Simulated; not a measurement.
# OH on GaN (100)

The task, for GaN: cut and relax a (100) slab, then find where and how strongly OH adsorbs.

The COD entry's cell or inner coordinates are ideal or old and differ from later refinements, so a difference from it is no clean test against experiment.

Computed with an electronic-structure code (DFT PBE+D3(BJ), scalar-relativistic, plane waves, PAW, unless a step's input says otherwise).

1 further run of the same task is left out (set aside as unsound or not needed).

**1. The structure to begin with**

It takes space group P6_3mc (No. 186, hexagonal). Conventional cell: a = 3.197 Å, b = 3.197 Å, c = 5.209 Å, α = 90.00°, β = 90.00°, γ = 120.00°. Ga (site symmetry 3m) has 4 N at 1.95 to 1.96 Å as nearest neighbours. N (site symmetry 3m) is surrounded by 4 Ga at 1.95 to 1.96 Å.

As a file:

```
Ga N
1.0
     3.19656    0.00000    0.00000
    -1.59828    2.76830    0.00000
     0.00000    0.00000    5.20857
Ga N
2 2
Cartesian
  0.0000 1.8455 -0.0042
  1.5983 0.9228 2.6001
  0.0000 1.8455 1.9574
  1.5983 0.9228 4.5617
```

It is the result of an earlier relaxation at this level (volume 11.52 Å³/atom; gap on the mesh: 1.84 eV).

**2. The slab**

Planes are indexed in the bulk's conventional cell (P6_3mc (No. 186)), a = 3.197 Å, b = 3.197 Å, c = 5.209 Å, α = 90.00°, β = 90.00°, γ = 120.00°.

A (100) slab, 6.5 Å thick as cut, with 17 Å of vacuum, in a 2×1 surface cell; its outer planes are GaN (top) and GaN (bottom).

The slab as cut. Layers, bottom to top:

| plane | atoms per cell | height over the lowest (Å) |
| --- | --- | --- |
| 1 | Ga2N2 | 0.00 |
| 2 | Ga2N2 | 0.92 |
| 3 | Ga2N2 | 2.77 |
| 4 | Ga2N2 | 3.69 |
| 5 | Ga2N2 | 5.54 |
| 6 | Ga2N2 | 6.46 |

**3. The clean surface, relaxed**

File input.yaml:

```yaml
crystal:
  lattice:
    - [6.3931260421, 0.0, 0.0]
    - [0.0, 5.2085710332, 0.0]
    - [0.0, 0.0, 23.4593778224]
  atoms:
    - { symbol: Ga, position: [0.5, 0.0008110333, 0.3623284498] }
    - { symbol: Ga, position: [0.0, 0.0008110333, 0.3623284498] }
    - { symbol: "N", position: [0.5, 0.6241889667, 0.3623284498] }
    - { symbol: "N", position: [0.0, 0.6241889667, 0.3623284498] }
    - { symbol: Ga, position: [0.75, 0.5008110333, 0.4016631784] }
    - { symbol: Ga, position: [0.25, 0.5008110333, 0.4016631784] }
    - { symbol: "N", position: [0.75, 0.1241889667, 0.4016631784] }
    - { symbol: "N", position: [0.25, 0.1241889667, 0.4016631784] }
    - { symbol: Ga, position: [0.75, 0.0008110333, 0.4803326357] }
    - { symbol: Ga, position: [0.25, 0.0008110333, 0.4803326357] }
    - { symbol: "N", position: [0.75, 0.6241889667, 0.4803326357] }
    - { symbol: "N", position: [0.25, 0.6241889667, 0.4803326357] }
    - { symbol: Ga, position: [0.0, 0.5008110333, 0.5196673643] }
    - { symbol: Ga, position: [0.5, 0.5008110333, 0.5196673643] }
    - { symbol: "N", position: [0.0, 0.1241889667, 0.5196673643] }
    - { symbol: "N", position: [0.5, 0.1241889667, 0.5196673643] }
    - { symbol: Ga, position: [0.0, 0.0008110333, 0.5983368216] }
    - { symbol: Ga, position: [0.5, 0.0008110333, 0.5983368216] }
    - { symbol: "N", position: [0.0, 0.6241889667, 0.5983368216] }
    - { symbol: "N", position: [0.5, 0.6241889667, 0.5983368216] }
    - { symbol: Ga, position: [0.25, 0.5008110333, 0.6376715502] }
    - { symbol: Ga, position: [0.75, 0.5008110333, 0.6376715502] }
    - { symbol: "N", position: [0.25, 0.1241889667, 0.6376715502] }
    - { symbol: "N", position: [0.75, 0.1241889667, 0.6376715502] }
basis:
  ecutwfc: 420
kpoints:
  mp_grid: { grid: [4, 5, 1] }
hamiltonian:
  xc: pbe
  dispersion: d3bj
scf:
  occupations: { method: gaussian, width: 0.05 }
output:
  forces: true
  eigenvalues: true
  write_density: true
  write_potential: true
  elf: true
  volumetric_format: npy
relax:
  adjacent_minimum: "off"
  f_tol: 0.03
  max_steps: 70
  constraints: [{ sites: [0, 1, 2, 3, 4, 5, 6, 7, 8, 9, 10, 11] }]
efield:
  axis: 3
  dipole_correction: true
```

Run with:

```console
$ dft run input.yaml --threads 8 --pin off --max-ram 22528MiB --backend cpu --events-out ev --progress --plain --runs-dir out
```

What it wrote:

```text
Warning: RAYON_NUM_THREADS=8 ignored (pool sized by the plan → 8); use --threads N
Engine: dft, x86_64-unknown-linux-gnu
Pseudopotentials: kind: paw
Pseudopotential: Ga, paw, valence charge 13, recommended cutoff 420 eV (normal), Ga.paw
Pseudopotential: N, paw, valence charge 5, recommended cutoff 420 eV (normal), N.paw
Functional definition: PBE
  parameter kappa = 0.804
  parameter beta = 0.06672455060314922
  exchange = pbe_x(kappa = kappa, mu = beta*pi^2/3)
  correlation = pbe_c(beta = beta)
Crystal: 24 atoms, lattice volume = 781.175 Å³
Basis set: ecut = 420 eV, 15339 PW (Γ), exchange–correlation on 90×72×320 points (8 copies of the dense FFT grid, shifted against one another)
Bands: 132, of which v1, the nominal top of the filled ones, is band 108 counted from 1 (107 counted from 0)
Symmetry: 4 space group operations
k-points: 9 of 20 (time reversal used)
Non-local potential: Ga, projectors of the file, l = 0: 2, l = 1: 2, l = 2: 3, l = 3: 1
Non-local potential: N, projectors of the file, l = 0: 2, l = 1: 2, l = 2: 1
PAW form: soft (Blöchl's): semilocal exchange-correlation on the pseudo side does not see the compensation charge
PAW one-centre angular grid: Ga, 590 points (default); XC on 64 Gauss nodes
PAW one-centre angular grid: N, 110 points (default); XC on 64 Gauss nodes
Initial density: superposition of atomic densities (neutral atoms: chi_scale 0, normalization atom), corrected by the library's trained network
Initial wavefunctions: pseudopotential atomic-orbital guess
Functional: x = pbe(κ = 0.804, μ = 0.2195149727645171), c = pbe(β = 0.06672455060314922)
SCF iter   1: F=—  HF=-50010.975554 eV  |F-HF|=—  |Δ(HF+E_count)|=         —  Δρ=2.26e-3  dr2=1.12e-1  ethr=1.77e-3  p=0.000 e·Å  D=1.12e-13 V/Å  ΔV_dip=-0.00 eV  dr2_dipole=3.49e-8  V_vac-E_F(+/−)=4.63/4.63 eV  ⟨swp⟩=6.6  Hψ=4738  notcnv=0  defer=104
efield: sawtooth ramp at fractional position 0.9500 (placed from the atoms, in the widest stretch of the axis that holds none; the zero of the levels goes with the place), width 0.1000; the density the first Hamiltonian is built on has a dipole p = 0.000 e·Å; the dipole correction subtracts the counter field D = 1.12e-13 V/Å, which shifts the + side's vacuum level by -0.00 eV against the − side's; the planar-averaged density in the ramp window peaks in size at 1.9e-5 e/Å³
preconditioner: auto → Resta (q_TF=auto, 2.202 Å⁻¹)  ε∞=2.6  [insulator: Δε(μ)=0.311 eV  Ē_g=15.297 eV  σ=0.050 eV  W_gap=1.00  n_scr=130 (ndim 8)  ℏωp=19.5 eV  f_vac=0.597  D(μ)=0.00/eV (n_scr^D=0)  ε∞_Penn≈2.6  vacuum switching on, ρ_ref=1.7e-2 e/Å³]
SCF iter   2: F=—  HF=-50010.965877 eV  |F-HF|=—  |Δ(HF+E_count)|=   9.68e-3  Δρ=9.86e-4  dr2=8.39e-3  ethr=5.20e-5  p=0.000 e·Å  D=2.54e-5 V/Å  ΔV_dip=-0.00 eV  dr2_dipole=7.30e-8  V_vac-E_F(+/−)=4.80/4.80 eV  ⟨swp⟩=2.0  Hψ=1702  notcnv=0  defer=179
SCF iter   3: F=—  HF=-50010.966454 eV  |F-HF|=—  |Δ(HF+E_count)|=   5.77e-4  Δρ=4.62e-4  dr2=1.27e-3  ethr=3.89e-6  p=-0.000 e·Å  D=-6.34e-6 V/Å  ΔV_dip=0.00 eV  dr2_dipole=8.36e-9  V_vac-E_F(+/−)=4.79/4.79 eV  ⟨swp⟩=2.1  Hψ=1979  notcnv=0  defer=179
SCF iter   4: F=—  HF=-50010.967497 eV  |F-HF|=—  |Δ(HF+E_count)|=   1.04e-3  Δρ=2.07e-4  dr2=3.24e-4  ethr=5.89e-7  p=0.000 e·Å  D=1.69e-5 V/Å  ΔV_dip=-0.00 eV  dr2_dipole=3.96e-8  V_vac-E_F(+/−)=4.81/4.81 eV  ⟨swp⟩=3.0  Hψ=2294  notcnv=0  defer=179
SCF iter   5: F=—  HF=-50010.967601 eV  |F-HF|=—  |Δ(HF+E_count)|=   1.04e-4  Δρ=8.92e-5  dr2=8.23e-5  ethr=1.50e-7  p=-0.000 e·Å  D=-9.59e-6 V/Å  ΔV_dip=0.00 eV  dr2_dipole=1.55e-8  V_vac-E_F(+/−)=4.82/4.82 eV  ⟨swp⟩=2.0  Hψ=1980  notcnv=0  defer=179
SCF iter   6: F=-50010.967599 eV  HF=-50010.967598 eV  |F-HF|=1.24e-6  |Δ(HF+E_count)|=   3.10e-6  Δρ=2.86e-5  dr2=6.80e-6  ethr=1.04e-8  p=0.000 e·Å  D=1.22e-6 V/Å  ΔV_dip=-0.00 eV  dr2_dipole=3.93e-10  V_vac-E_F(+/−)=4.83/4.83 eV  ⟨swp⟩=25.1  Hψ=13979  notcnv=0
SCF 1 converged in 6 iterations: F = -50010.967599 eV  dr2 = 6.80e-6
relax step   1: F+E_penalty+E_count = -50010.96759877 eV  Δ(F+E_penalty+E_count) = +0.000e0 eV  max|allowed force component| = 2.010e0 eV/Å  Δτ_max = 0.0000 Å  (6 SCF iters, dr2 threshold 2.25e-5 eV, accepted)
[... 12 lines left out ...]
relax step   2: F+E_penalty+E_count = -50011.69985630 eV  Δ(F+E_penalty+E_count) = -7.323e-1 eV  max|allowed force component| = 1.007e0 eV/Å  Δτ_max = 0.1948 Å  (6 SCF iters, dr2 threshold 1.00e-4 eV, accepted)
[... 9 lines left out ...]
relax step   3: F+E_penalty+E_count = -50011.93232517 eV  Δ(F+E_penalty+E_count) = -2.325e-1 eV  max|allowed force component| = 5.443e-1 eV/Å  Δτ_max = 0.1194 Å  (6 SCF iters, dr2 threshold 6.34e-5 eV, accepted)
[... 8 lines left out ...]
relax step   4: F+E_penalty+E_count = -50011.95835568 eV  Δ(F+E_penalty+E_count) = -2.603e-2 eV  max|allowed force component| = 1.869e-1 eV/Å  Δτ_max = 0.0545 Å  (5 SCF iters, dr2 threshold 7.44e-5 eV, accepted)
[... 9 lines left out ...]
relax step   5: F+E_penalty+E_count = -50011.96551405 eV  Δ(F+E_penalty+E_count) = -7.158e-3 eV  max|allowed force component| = 4.255e-2 eV/Å  Δτ_max = 0.0167 Å  (6 SCF iters, dr2 threshold 4.12e-6 eV, accepted)
[... 9 lines left out ...]
relax step   6: F+E_penalty+E_count = -50011.96578697 eV  Δ(F+E_penalty+E_count) = -2.729e-4 eV  max|allowed force component| = 8.271e-3 eV/Å  Δτ_max = 0.0044 Å  (6 SCF iters, accepted)
WARN: The output density's exchange-correlation potential varies sharply where the density is thin. Do not read a vacuum level from v_tot or v_xc, or from such a field of the output density. On a cell that repeats whose density bears no net charge and no dipole along the vacuum's axis use v_es (v_loc + v_h of the components); under efield.dipole_correction with no amplitude use v_es + v_field, which holds any external_charges[].barrier, or the levels of the report's work_function block, which leave it out; under a non-zero efield.amplitude the vacuum is tilted and has no level; on a cell that repeats and bears such a dipole with no correction it is tilted too, and efield.dipole_correction with no amplitude gives each side of its ramp a level where efield: is served; in a cell that repeats whose density bears a net charge (total_charge, or a fill off its count) it is curved and has none; of a slab under crystal.periodic whose density bears no net charge use v_es, which has a level on each side, short of where the two are joined; of another it falls or rises all the way out and has none; of a slab beside external_charges read slab_vacuum_level instead, which it has where they leave it neutral. The grid or the basis barely resolves most such structure, and the values can differ between equally converged runs; as a rule a tighter scf.convergence.dr2_threshold does not remove it. Where the density itself ripples (under the LDA too) a higher basis.ecutwfc lessens it. The files hold the spikes' plane waves up to the density's cutoff. Files: v_tot_of_output_density and the like, and their columns of v_z.tsv (output.write_potential); v_xc_of_output_density and the like, and their columns of v_comp_z.tsv (output.write_potential_components). Measured: with its Gaussian average of σ = 0.25 Å subtracted twice, the exchange-correlation potential is over 0.1 eV at 150 of the grid points where the equally averaged density (valence and model cores) is under 1e-3 e/Å³, and 0.254 eV at the most among them, at an averaged density of 2.9e-7 e/Å³. The input density's (outcome.potential() and, of a run that writes arrays, v_tot and v_xc) is over 0.1 eV, so measured, at 6 points of its own thin density, 0.142 eV at the most. See output.write_potential in the manual, Limitations
SCF converged after 6 iterations
Free energy (F): -50011.965787 eV
Harris-Foulkes:  -50011.965787 eV  (|F-HF|=2.44e-8)
Internal energy: -50011.965787 eV  (E = F + TS)
E sigma→0 (E₀):  -50011.965787 eV
Fermi energy:    0.533504 eV
Dipole field:    D = -0.006482 V/Å  (p = -0.027982 e·Å, saw-weighted, corrected)
Work function:   Φ+ = 4.8801 eV   Φ− = 4.7280 eV
Levels:          The Fermi level and band energies are counted from a zero that moves with the ramp; work functions are not
--- Per-component energies (eV) ---
  E_band       = -2189.124704
  E_kinetic    = 2946.218637
  E_local      = -240015.486960  (includes V_loc(G=0)·N_el)
  E_nonlocal   = 5686.642921
  E_hartree    = 118013.106452
  E_xc         = -1539.004159
  E_vxc        = -1599.773317  (∫ρ·V_xc dr)
  E_paw        = -25434.251468  (= ΣΔE_a)
  E_vpaw       = -5232.881420  (= ΣTr[D̂ρ^β])
  E_aug_tail   = 0.000337  (compensation charges beyond the density's cutoff)
  E_efield     = 0.000091  (sawtooth field / dipole correction)
  E_vefield    = -0.042473  (∫n·V_field dr)
  E_ewald      = 90335.325864
  E_disp       = -4.517502  (pairwise vdW)
  E_smearing   = -0.000000  (= −TS)
  E_closure    = 0.000000  (closes the sum)
  Σ components = -50011.965787   (vs F -50011.965787, Δ=0.00e0)
--- Forces (eV/Å), atoms counted from 1 ---
  atom   1  Ga     0.00000000    -1.99666742     1.47313836
  atom   2  Ga     0.00000000    -1.99666742     1.47313836
  atom   3  N      0.00000000     0.67810274     0.37326735
  atom   4  N      0.00000000     0.67810274     0.37326735
  atom   5  Ga     0.00000000     1.08476362    -1.62244589
  atom   6  Ga     0.00000000     1.08476362    -1.62244589
  atom   7  N      0.00000000     0.50679523    -1.19256284
  atom   8  N      0.00000000     0.50679523    -1.19256284
  atom   9  Ga     0.00000000    -0.34085785     0.40423781
  atom  10  Ga     0.00000000    -0.34085785     0.40423781
  atom  11  N     -0.00000000     0.06659812     0.57141377
  atom  12  N     -0.00000000     0.06659812     0.57141377
  atom  13  Ga    -0.00000000    -0.00250145    -0.00827083
  atom  14  Ga    -0.00000000    -0.00250145    -0.00827083
  atom  15  N      0.00000000     0.00393922     0.00717183
  atom  16  N      0.00000000     0.00393922     0.00717183
  atom  17  Ga     0.00000000    -0.00021091    -0.00361679
  atom  18  Ga     0.00000000    -0.00021091    -0.00361679
  atom  19  N      0.00000000     0.00414753     0.00167287
  atom  20  N      0.00000000     0.00414753     0.00167287
  atom  21  Ga     0.00000000    -0.00023102    -0.00089960
  atom  22  Ga     0.00000000    -0.00023102    -0.00089960
  atom  23  N      0.00000000    -0.00393657    -0.00315955
  atom  24  N      0.00000000    -0.00393657    -0.00315955
  max |Σ_I F_I| component: 1.18e-4 eV/Å
--- Band table (eV; the first three rows and the last of 9) ---
  k-point 0: bands = ["-16.1509", "-15.8331", "-15.6263", "-15.5545", "-15.4985", "-15.2907", "-15.2405", "-15.1224", "-15.1003", "-15.0084", "-14.5475", "-14.4696", "-14.1681", "-14.1494", "-14.1351", "-14.1309", "-14.1193", "-14.1148", "-14.0868", "-14.0618", "-14.0200", "-13.9969", "-13.9925", "-13.9855", "-13.9768", "-13.9594", "-13.8215", "-13.8097", "-13.8071", "-13.8050", "-13.7395", "-13.7336", "-13.7032", "-13.6991", "-13.6908", "-13.6369", "-13.6286", "-13.6015", "-13.6000", "-13.5912", "-13.5869", "-13.5763", "-13.5447", "-13.5296", "-13.5242", "-13.4759", "-13.4230", "-13.3898", "-13.2691", "-13.2252", "-13.2175", "-13.1765", "-13.1704", "-13.1467", "-13.1077", "-13.0729", "-13.0535", "-13.0435", "-13.0078", "-12.9703", "-12.9236", "-12.9176", "-12.4429", "-12.4069", "-12.3788", "-12.0008", "-11.6959", "-11.6878", "-11.5899", "-11.4055", "-11.2574", "-11.1715", "-7.0620", "-6.3494", "-6.2796", "-6.2769", "-6.2205", "-5.9753", "-5.8167", "-5.1150", "-4.7794", "-4.6523", "-4.5923", "-4.5642", "-4.3528", "-3.8185", "-3.6734", "-3.6573", "-3.0515", "-2.8826", "-2.7306", "-2.5111", "-2.4877", "-2.3650", "-2.3115", "-1.6573", "-1.6422", "-1.6119", "-1.5891", "-1.2217", "-0.9812", "-0.7050", "-0.6134", "-0.5220", "-0.3478", "-0.2641", "-0.0797", "0.1840", "0.8830", "2.0758", "2.1397", "3.2126", "3.8429", "4.5874", "4.6258", "4.9649", "5.2325", "5.3760", "5.4505", "5.4514", "5.5432", "5.5985", "5.7804", "5.8581", "6.0024", "6.0282", "6.2271", "6.6050", "6.7282", "6.9808", "7.0697", "7.6586"]
[... 3 lines left out ...]
--- Relaxed structure (6 steps of the walk, 6 accepted, 0 SCFs on fresh bases) ---
  F+E_penalty+E_count = -50011.96578697 eV   max|allowed force component| = 8.271e-3 eV/Å
  atoms:
    - { symbol: Ga, position: [0.5, 0.0008110333000000001, 0.36232844980000006] }
    - { symbol: Ga, position: [0.0, 0.0008110333000000001, 0.36232844980000006] }
    - { symbol: N, position: [0.5, 0.6241889667, 0.36232844980000006] }
    - { symbol: N, position: [0.0, 0.6241889667, 0.36232844980000006] }
    - { symbol: Ga, position: [0.75, 0.5008110333, 0.4016631784] }
    - { symbol: Ga, position: [0.25, 0.5008110333, 0.4016631784] }
    - { symbol: N, position: [0.75, 0.1241889667, 0.4016631784] }
    - { symbol: N, position: [0.25, 0.1241889667, 0.4016631784] }
    - { symbol: Ga, position: [0.75, 0.0008110333000000001, 0.4803326357] }
    - { symbol: Ga, position: [0.25, 0.0008110333000000001, 0.4803326357] }
    - { symbol: N, position: [0.75, 0.6241889667, 0.4803326357] }
    - { symbol: N, position: [0.25, 0.6241889667, 0.4803326357] }
    - { symbol: Ga, position: [2.9183604723868063e-35, 0.4985855045414292, 0.5174131179110748] }
    - { symbol: Ga, position: [0.5, 0.4985855045414292, 0.5174131179110748] }
    - { symbol: N, position: [-1.1296879247948928e-35, 0.12299936721078199, 0.5185922751939589] }
    - { symbol: N, position: [0.5, 0.12299936721078199, 0.5185922751939589] }
    - { symbol: Ga, position: [-1.280312981434212e-34, 0.004398481737171588, 0.6019462137989146] }
    - { symbol: Ga, position: [0.5, 0.004398481737171588, 0.6019462137989146] }
    - { symbol: N, position: [-3.765626415982976e-36, 0.6289320429064128, 0.5991784908344517] }
    - { symbol: N, position: [0.5, 0.6289320429064128, 0.5991784908344517] }
    - { symbol: Ga, position: [0.25, 0.4697423871120328, 0.625966009050284] }
    - { symbol: Ga, position: [0.75, 0.4697423871120328, 0.625966009050284] }
    - { symbol: N, position: [0.25, 0.12282127112588996, 0.6367649000523061] }
    - { symbol: N, position: [0.75, 0.12282127112588996, 0.6367649000523061] }
```

Run time: 66 s. Hardware: 8 threads of Intel Xeon Platinum 8488C (Sapphire Rapids), shared host; peak memory 3.5 GiB.

The steps of the relaxation:

```csv
step,energy from step 1 (eV/cell),largest force component (eV/Å)
1,0.0000,2.0096
2,-0.7323,1.0071
3,-0.9647,0.5443
4,-0.9908,0.1869
5,-0.9979,0.0426
6,-0.9982,0.0083
```

Step 1 is the start.

The cell repeats along c, and a dipole correction in the vacuum removes the field between the copies.

Atoms 1, 2, 3, 4, 5, 6, 7, 8, 9, 10, 11, 12 (counted from 1; the input counts from 0) are held at their places.

This gives gap on the mesh 0.70 eV (a mesh can miss band crossings, so it may be none); dipole along +c -0.028 e·Å per cell.

Plane-averaged electrostatic potential energy of an electron across the slab, counted from the valence-band top:

(z (Å), V (eV)): (2.64, 5.08), (2.93, 5.08), (3.52, 5.08), (3.81, 5.08), (4.11, 5.08), (4.40, 5.08), (4.99, 5.07), (5.28, 5.07), (5.57, 5.07), (5.86, 5.05), (6.45, 4.97), (6.74, 4.85), (7.04, 4.58), (7.33, 3.98), (7.92, -0.44), (8.21, -4.31), (8.50, -6.96), (9.09, -7.96), (9.38, -7.33), (9.68, -5.22), (9.97, -1.88), (10.56, -0.46), (10.85, -3.65), (11.14, -6.83), (11.44, -8.42), (12.02, -8.19), (12.32, -6.42), (12.61, -3.08), (12.90, 0.11), (13.49, -1.80), (13.78, -6.07), (14.08, -9.32), (14.37, -9.86), (14.96, -7.28), (15.25, -3.36), (15.54, 1.28), (16.13, 4.57), (16.42, 4.94), (16.71, 5.10), (17.01, 5.17), (17.59, 5.22), (17.89, 5.22), (18.18, 5.23), (18.47, 5.23), (19.06, 5.23), (19.35, 5.23), (19.65, 5.23), (19.94, 5.23), (20.53, 5.23), (20.82, 5.23)

Density in a lattice plane of the grid's cell (edges 5.21 and 23.46 Å, at 0.000 of the third edge), which holds Ga and N.

Values in e/Å³, 12 rows by 6 columns:
```
0.00 0.00 0.00 0.00 0.00 0.00
0.00 0.00 0.00 0.00 0.00 0.00
0.00 0.00 0.00 0.00 0.00 0.00
0.05 0.05 0.03 0.05 0.04 0.03
8.06 0.38 0.09 0.91 2.78 0.53
0.83 2.18 0.51 8.21 0.33 0.08
0.13 0.08 0.05 0.12 0.15 0.08
1.49 0.18 0.05 0.43 1.00 0.33
0.00 0.00 0.00 0.00 0.00 0.00
0.00 0.00 0.00 0.00 0.00 0.00
0.00 0.00 0.00 0.00 0.00 0.00
0.00 0.00 0.00 0.00 0.00 0.00
```
Columns run along the first of these edges and rows up along the second, over one cell in 6 and 12 even steps from the bottom left corner. Atoms in the plane (fractional): Ga at (0.00, 0.36), N at (0.62, 0.36), Ga at (0.50, 0.52), N at (0.12, 0.52), Ga at (0.00, 0.60), N at (0.63, 0.60).

ELF in the same plane.

Ten even steps from ' ' (0.00) to '@' (0.84):
```
            
            
            
            
            
            
....  --++..
--::  %%::==
##@@::::==..
@@%%--  ::  
            
::..  ++%%--
  ::..@@**==
--::  **++==
            
            
            
            
            
            
```
Columns run along the first of these edges and rows up along the second, over one cell in 6 and 20 even steps from the bottom left corner. Atoms in the plane (fractional): Ga at (0.00, 0.36), N at (0.62, 0.36), Ga at (0.50, 0.52), N at (0.12, 0.52), Ga at (0.00, 0.60), N at (0.63, 0.60).

Both are smooth fields of the valence electrons: close to the nuclei they are not physical.

Outside the cores ELF peaks at 0.89 beside N, off the lines to its neighbours, 0.7 Å from N; 0.87 on the N–Ga line, 0.7 Å from N; 0.86 in the shell around N, 0.6 Å from N.

[end of part 1 of 4]
